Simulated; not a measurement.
# AsH₃ (singlet): correlated methods under varied settings at distance As1–H4 = 3.331 Å, part 2 of 2

Gaussian basis; the settings change from run to run.

### 8 CASSCF(2,2)/def2-SVP

File in.yaml:

```yaml
crystal:
  periodic: [false, false, false]
  atoms:
    - {symbol: As, position_ang: [0.009776, 0.016964, -0.045844]}
    - {symbol: H, position_ang: [1.268888, 0.030938, 0.808539]}
    - {symbol: H, position_ang: [-0.639263, 1.103765, 0.798633]}
    - {symbol: H, position_ang: [-1.356258, -2.395643, 1.800461]}
basis:
  gaussian: {orbitals: def2-SVP}
correlation: {active_space: {window: {electrons: 2, orbitals: 2}}}
output: {forces: true}
```

On the command line:

```
$ dft run in.yaml --threads 1 --pin off --events-out ev --progress --plain --max-ram 2393MiB
```

Log:

```text
Functional definition: HF
  name "HF"
  cite "Fock, Z. Phys. 61, 126 (1930) doi:10.1007/BF01340294"
  parent pbe
  exchange = exact_x
  correlation = 0
470 factors; integrals over basis functions are off by at most 1.1e-3 eV
mean field evaluation 1: about -60829.4892 eV, gradient 9.2e0 eV
mean field evaluation 2: about -60829.4965 eV, gradient 9.2e0 eV
mean field evaluation 4: about -60829.9252 eV, gradient 2.3e0 eV
mean field evaluation 8: about -60829.9471 eV, gradient 7.1e-4 eV
mean field evaluation 16: about -60826.9997 eV, gradient 4.9e-2 eV
mean field -60829.94712997 eV, -2235.4593250072 hartree, gradient 1.1e-6 eV, S^2 0.000000; 3 other end points of the search recorded, 0 dependent functions left out
reference -60829.94712997 eV, -2235.4593250072 hartree; 18, 18 occupied and 29, 29 virtual orbitals, 470 factors
state -60832.75410234 eV, -2235.5624793394 hartree
the calculation of the forces begins
Total energy: -60832.75410234 eV, -2235.5624793394 hartree
Atom 0 at     0.009776     0.016964    -0.045844 Å, force    -0.039769    -0.067131     0.390101 eV/Å
Atom 1 at     1.268888     0.030938     0.808539 Å, force    -0.117713    -0.048421    -0.108886 eV/Å
Atom 2 at    -0.639263     1.103765     0.798633 Å, force     0.020654    -0.126216    -0.108168 eV/Å
Atom 3 at    -1.356258    -2.395643     1.800461 Å, force     0.136829     0.241768    -0.173047 eV/Å
Dipole moment:     0.051040     0.091266     0.052552 e Å
```

Wall time 0.78 s (1 thread of Arm Neoverse V2, shared host).

From the report: 4 determinants; active occupations 1.33, 0.67.

### 9 MRCISD+Q(6,5)/6-31G

in.yaml, as its differences from that of step 8:

```diff
@@ -8,4 +8,4 @@
 basis:
-  gaussian: {orbitals: def2-SVP}
-correlation: {active_space: {window: {electrons: 2, orbitals: 2}}}
-output: {forces: true}
+  gaussian: {orbitals: 6-31G}
+correlation: {method: fic_mrcisd_q, electrons: outside_noble_gas, active_space: {window: {electrons: 6, orbitals: 5}, states: [{multiplicity: 1, weights: [0.5, 0.5, 1, 1]}, {multiplicity: 3, weights: [1]}]}}
+scf: {lower_state_search: off}
```

Launched as before.

Log:

```text
Functional definition: HF
  name "HF"
  cite "Fock, Z. Phys. 61, 126 (1930) doi:10.1007/BF01340294"
  parent pbe
  exchange = exact_x
  correlation = 0
these checks for a lower state are left out or cut short: stability, starts, cluster_reference, orbital_swaps, neighbouring_geometries, increment
581 factors; integrals over basis functions are off by at most 5.8e-8 eV
mean field evaluation 1: about -60827.2805 eV, gradient 7.6e0 eV
mean field evaluation 2: about -60827.2779 eV, gradient 7.6e0 eV
mean field evaluation 4: about -60827.5981 eV, gradient 1.3e0 eV
mean field evaluation 8: about -60827.6043 eV, gradient 4.5e-2 eV
mean field -60827.60431588 eV, -2235.3732281775 hartree, gradient 3.4e-6 eV, S^2 0.000000; 0 other end points of the search recorded, 0 dependent functions left out
reference -60827.60431588 eV, -2235.3732281775 hartree; 18, 18 occupied and 17, 17 virtual orbitals, 581 factors
state -60830.75594878 eV, -2235.4890485504 hartree
state -60827.50499251 eV, -2235.3695781109 hartree
state -60824.86668767 eV, -2235.2726221966 hartree
state -60824.06148831 eV, -2235.2430316656 hartree
contracted CI cycle   1: correlation 0.00000000 eV, 0.0000000000 hartree, residual 9.09e0 eV
contracted CI cycle   2: correlation -1.46253498 eV, -0.0537471690 hartree, residual 1.75e0 eV
contracted CI cycle   3: correlation -1.52757502 eV, -0.0561373465 hartree, residual 4.79e-1 eV
contracted CI cycle   4: correlation -1.53269253 eV, -0.0563254115 hartree, residual 1.35e-1 eV
contracted CI cycle   5: correlation -1.53307738 eV, -0.0563395544 hartree, residual 3.51e-2 eV
contracted CI cycle   6: correlation -1.53310163 eV, -0.0563404459 hartree, residual 9.89e-3 eV
contracted CI cycle   7: correlation -1.53310364 eV, -0.0563405196 hartree, residual 3.34e-3 eV
contracted CI cycle   8: correlation -1.53310388 eV, -0.0563405283 hartree, residual 1.11e-3 eV
state -60830.75594878 eV, -2235.4890485504 hartree; corrected -60832.34960291 eV, -2235.5476142593 hartree
contracted CI cycle   1: correlation 0.00000000 eV, 0.0000000000 hartree, residual 9.04e0 eV
contracted CI cycle   2: correlation -1.57259814 eV, -0.0577919157 hartree, residual 1.82e0 eV
contracted CI cycle   3: correlation -1.64411749 eV, -0.0604202033 hartree, residual 4.64e-1 eV
contracted CI cycle   4: correlation -1.64868934 eV, -0.0605882157 hartree, residual 1.29e-1 eV
contracted CI cycle   5: correlation -1.64903994 eV, -0.0606010999 hartree, residual 3.94e-2 eV
contracted CI cycle   6: correlation -1.64907209 eV, -0.0606022815 hartree, residual 1.18e-2 eV
contracted CI cycle   7: correlation -1.64907488 eV, -0.0606023839 hartree, residual 3.57e-3 eV
contracted CI cycle   8: correlation -1.64907514 eV, -0.0606023935 hartree, residual 1.19e-3 eV
state -60827.50499251 eV, -2235.3695781109 hartree; corrected -60829.23415160 eV, -2235.4331235354 hartree
contracted CI cycle   1: correlation 0.00000000 eV, 0.0000000000 hartree, residual 9.11e0 eV
contracted CI cycle   2: correlation -1.70568958 eV, -0.0626829359 hartree, residual 1.95e0 eV
contracted CI cycle   3: correlation -1.80112083 eV, -0.0661899698 hartree, residual 5.95e-1 eV
contracted CI cycle   4: correlation -1.81290659 eV, -0.0666230884 hartree, residual 2.56e-1 eV
contracted CI cycle   5: correlation -1.81558703 eV, -0.0667215926 hartree, residual 1.55e-1 eV
contracted CI cycle   6: correlation -1.81642045 eV, -0.0667522203 hartree, residual 8.29e-2 eV
contracted CI cycle   7: correlation -1.81661696 eV, -0.0667594421 hartree, residual 3.51e-2 eV
contracted CI cycle   8: correlation -1.81664643 eV, -0.0667605250 hartree, residual 1.33e-2 eV
contracted CI cycle   9: correlation -1.81665116 eV, -0.0667606988 hartree, residual 5.18e-3 eV
contracted CI cycle  10: correlation -1.81665180 eV, -0.0667607223 hartree, residual 1.73e-3 eV
contracted CI cycle  11: correlation -1.81665187 eV, -0.0667607248 hartree, residual 5.55e-4 eV
state -60824.86668767 eV, -2235.2726221966 hartree; corrected -60826.81945157 eV, -2235.3443849462 hartree
contracted CI cycle   1: correlation 0.00000000 eV, 0.0000000000 hartree, residual 9.33e0 eV
contracted CI cycle   2: correlation -1.80339225 eV, -0.0662734429 hartree, residual 2.06e0 eV
contracted CI cycle   3: correlation -1.91410628 eV, -0.0703421085 hartree, residual 6.75e-1 eV
contracted CI cycle   4: correlation -1.92850443 eV, -0.0708712308 hartree, residual 3.02e-1 eV
contracted CI cycle   5: correlation -1.93269490 eV, -0.0710252274 hartree, residual 2.20e-1 eV
contracted CI cycle   6: correlation -1.93474557 eV, -0.0711005881 hartree, residual 1.42e-1 eV
contracted CI cycle   7: correlation -1.93536023 eV, -0.0711231765 hartree, residual 6.08e-2 eV
contracted CI cycle   8: correlation -1.93545430 eV, -0.0711266337 hartree, residual 2.45e-2 eV
contracted CI cycle   9: correlation -1.93547014 eV, -0.0711272157 hartree, residual 1.00e-2 eV
contracted CI cycle  10: correlation -1.93547253 eV, -0.0711273035 hartree, residual 3.53e-3 eV
contracted CI cycle  11: correlation -1.93547282 eV, -0.0711273141 hartree, residual 1.15e-3 eV
contracted CI cycle  12: correlation -1.93547285 eV, -0.0711273153 hartree, residual 3.95e-4 eV
state -60824.06148831 eV, -2235.2430316656 hartree; corrected -60826.18199609 eV, -2235.3209588894 hartree
state -60830.56121409 eV, -2235.4818921825 hartree
contracted CI cycle   1: correlation 0.00000000 eV, 0.0000000000 hartree, residual 9.07e0 eV
contracted CI cycle   2: correlation -1.45380258 eV, -0.0534262595 hartree, residual 1.72e0 eV
contracted CI cycle   3: correlation -1.51737719 eV, -0.0557625834 hartree, residual 4.68e-1 eV
contracted CI cycle   4: correlation -1.52215676 eV, -0.0559382292 hartree, residual 1.25e-1 eV
contracted CI cycle   5: correlation -1.52247615 eV, -0.0559499666 hartree, residual 3.00e-2 eV
contracted CI cycle   6: correlation -1.52249397 eV, -0.0559506214 hartree, residual 8.01e-3 eV
contracted CI cycle   7: correlation -1.52249537 eV, -0.0559506727 hartree, residual 2.61e-3 eV
contracted CI cycle   8: correlation -1.52249550 eV, -0.0559506777 hartree, residual 8.52e-4 eV
state -60830.56121409 eV, -2235.4818921825 hartree; corrected -60832.14355694 eV, -2235.5400422097 hartree
Total energy: -60828.98422046 eV, -2235.4239387357 hartree
Checks for a lower state left out: stability, starts, cluster_reference, orbital_swaps, neighbouring_geometries, increment
```

Run time: 1.6 s. Hardware: 1 thread of Arm Neoverse V2, shared host.

From the report: 100 determinants; active occupations (of the averaged states) 1.85, 1.74, 1.18, 0.97, 0.26.

### 10 CCSDTQ/STO-3G

File in.yaml:

```yaml
crystal:
  periodic: [false, false, false]
  atoms:
    - {symbol: As, position_ang: [0.009776, 0.016964, -0.045844]}
    - {symbol: H, position_ang: [1.268888, 0.030938, 0.808539]}
    - {symbol: H, position_ang: [-0.639263, 1.103765, 0.798633]}
    - {symbol: H, position_ang: [-1.356258, -2.395643, 1.800461]}
basis:
  gaussian: {orbitals: STO-3G, point_charges: [{charge: 1.00, position_ang: [5.678, -0.312, 0.549]}]}
magnetization: {spin_polarized: false}
hamiltonian: {xc: {name: B3LYP}}
correlation: {method: ccsdtq, electrons: outside_noble_gas, diis_vectors: 4}
accuracy: high
scf: {lower_state_search: light}
```

Launched as before.

Log:

```text
Functional definition: B3LYP
  name "B3LYP"
  cite "Stephens, Devlin, Chabalowski & Frisch, J. Phys. Chem. 98, 11623 (1994) doi:10.1021/j100096a001"
  cite "Becke, Phys. Rev. A 38, 3098 (1988) doi:10.1103/PhysRevA.38.3098"
  cite "Lee, Yang & Parr, Phys. Rev. B 37, 785 (1988) doi:10.1103/PhysRevB.37.785"
  cite "Vosko, Wilk & Nusair, Can. J. Phys. 58, 1200 (1980) doi:10.1139/p80-159"
  parameter a0 = 0.2
  parameter ax = 0.72
  parameter ac = 0.81
  exchange = (1 - a0 - ax)*slater_x + ax*b88_x + a0*exact_x
  correlation = (1 - ac)*vwn_rpa_c + ac*lyp_c
256 factors; integrals over basis functions are off by at most 5.5e-9 eV
mean field evaluation 1: about -60188.8189 eV, gradient 2.0e1 eV
mean field evaluation 2: about -60188.8038 eV, gradient 2.0e1 eV
mean field evaluation 4: about -60192.8006 eV, gradient 1.8e1 eV
mean field evaluation 8: about -60193.0315 eV, gradient 1.7e1 eV
mean field evaluation 16: about -60195.1794 eV, gradient 2.2e-7 eV
mean field -60195.17941687 eV, -2212.1320418118 hartree, gradient 2.8e-9 eV, S^2 0.000000; 0 other end points of the search recorded, 0 dependent functions left out; unrestricted orbitals would lower it
unrestricted determinant -60161.01523910 eV, -2210.8765314362 hartree, S^2 1.0009
14 core orbitals not correlated: weight in the atoms' cores, before any rotation towards them, 0.989 or more for the frozen orbitals, at most 0.003 for the correlated occupied ones
reference -60155.68302315 eV, -2210.6805761142 hartree; 4, 4 occupied and 3, 3 virtual orbitals, 256 factors
second order -4.19474161 eV of doubles, -0.04896772 eV of singles
cycle   1  -2.83625408 eV  change    -1.2e0 eV  update   1.6e-1
cycle   2  -3.76782762 eV  change   -9.3e-1 eV  update   1.3e-1
cycle   3  -4.47806870 eV  change   -7.1e-1 eV  update   1.1e-1
cycle   4  -5.01080856 eV  change   -5.3e-1 eV  update   8.3e-2
cycle   5  -5.40250108 eV  change   -3.9e-1 eV  update   6.3e-2
cycle   6  -6.46515768 eV  change    -1.1e0 eV  update   4.7e-2
cycle   7  -6.21201051 eV  change    2.5e-1 eV  update   7.0e-3
cycle   8  -6.29258323 eV  change   -8.1e-2 eV  update   7.2e-3
cycle   9  -6.37632937 eV  change   -8.4e-2 eV  update   2.9e-3
cycle  10  -6.35133698 eV  change    2.5e-2 eV  update   2.4e-3
cycle  11  -6.33947006 eV  change    1.2e-2 eV  update   8.6e-4
cycle  12  -6.33968688 eV  change   -2.2e-4 eV  update   3.0e-4
cycle  13  -6.33904025 eV  change    6.5e-4 eV  update   9.6e-5
cycle  14  -6.33885021 eV  change    1.9e-4 eV  update   2.6e-5
cycle  15  -6.33884014 eV  change    1.0e-5 eV  update   1.3e-5
cycle  16  -6.33885092 eV  change   -1.1e-5 eV  update   4.5e-6
cycle  17  -6.33884961 eV  change    1.3e-6 eV  update   3.1e-6
cycle  18  -6.33884821 eV  change    1.4e-6 eV  update   7.7e-7
cycle  19  -6.33885260 eV  change   -4.4e-6 eV  update   4.3e-7
cycle  20  -6.33885017 eV  change    2.4e-6 eV  update   2.5e-7
cycle  21  -6.33884921 eV  change    9.6e-7 eV  update   1.4e-7
cycle  22  -6.33884736 eV  change    1.9e-6 eV  update   3.0e-7
cycle  23  -6.33884416 eV  change    3.2e-6 eV  update   1.9e-7
cycle  24  -6.33884381 eV  change    3.6e-7 eV  update   3.3e-8
cycle  25  -6.33884401 eV  change   -2.0e-7 eV  update   1.7e-8
cycle  26  -6.33884395 eV  change    5.7e-8 eV  update   9.3e-9
cycle  27  -6.33884395 eV  change    4.0e-9 eV  update   3.9e-9
cycle  28  -6.33884395 eV  change   -7.4e-9 eV  update   2.3e-9
cycle  29  -6.33884396 eV  change   -5.4e-9 eV  update  9.1e-10
cycle  30  -6.33884396 eV  change  -4.0e-10 eV  update  2.9e-10
cycle  31  -6.33884396 eV  change  -2.0e-10 eV  update  1.6e-10
WARN: these amplitudes may be one of several solutions (largest doubles amplitude 0.84, level shift 12.58 eV)
Total energy: -60162.02186711 eV, -2210.9135243331 hartree
```

Wall time 1.6 s (1 thread of Arm Neoverse V2, shared host).

From the report: correlation -6.3388 eV; T1 0.015; largest double amplitude 0.84. The orbitals are Kohn-Sham ones, so correlation energy and T1 don't compare with those on Hartree-Fock orbitals. The report flags that the cluster equations may have other roots.

### 11 All runs side by side

Where basis and cores are those of an earlier FCI/6-31G run (-60832.3415 eV), and the state is the same kind, the miss against it is given. † marks a result that the program doubts.

```tsv
level	correlated	functions	energy (eV)	from FCI (meV)	time
MRCISD+Q(relaxed)(4,2)/6-31G †	outside noble gas	35	-60833.2886	-947.0	1.6 s
CASCI(6,6)/6-31G		35	-60830.3981	1943.4	0.36 s
HF/cc-pVDZ		42	-60839.5173		0.42 s
BCCD(T) on RHF/6-31G †	valence	35	-60836.0968		0.66 s
HF/6-31G (relativity set)		35	-61364.1133		0.21 s
CCSD(T) on RHF/6-31G †	outside noble gas	35	-60832.3817	-40.2	0.36 s
CASSCF(2,2)/def2-SVP		47	-60832.7541		0.78 s
MRCISD+Q(6,5)/6-31G (mean of several states)	outside noble gas	35	-60828.9842		1.6 s
CCSDTQ/STO-3G (beside a point charge, on B3LYP orbitals) †	outside noble gas	21	-60162.0219		1.6 s
```

### 12 Results

The summary covers parts 1 to 2.

| quantity | value |
| --- | --- |
| runs | 9 |
| quickest | HF/6-31G (relativity set), 0.21 s |
| slowest | CCSDTQ/STO-3G (beside a point charge, on B3LYP orbitals) †, 1.6 s |

**Reading.** Total energies in different bases, with other cores or another treatment of relativity can't be set against each other. CCSDTQ/STO-3G (beside a point charge, on B3LYP orbitals) † took 8 times as long as HF/6-31G (relativity set); the jobs differ in more than the method. Among the correlated runs with a miss given, it spans -947 to -40 meV. Hartree-Fock, CASSCF and CASCI lack dynamic correlation by design.
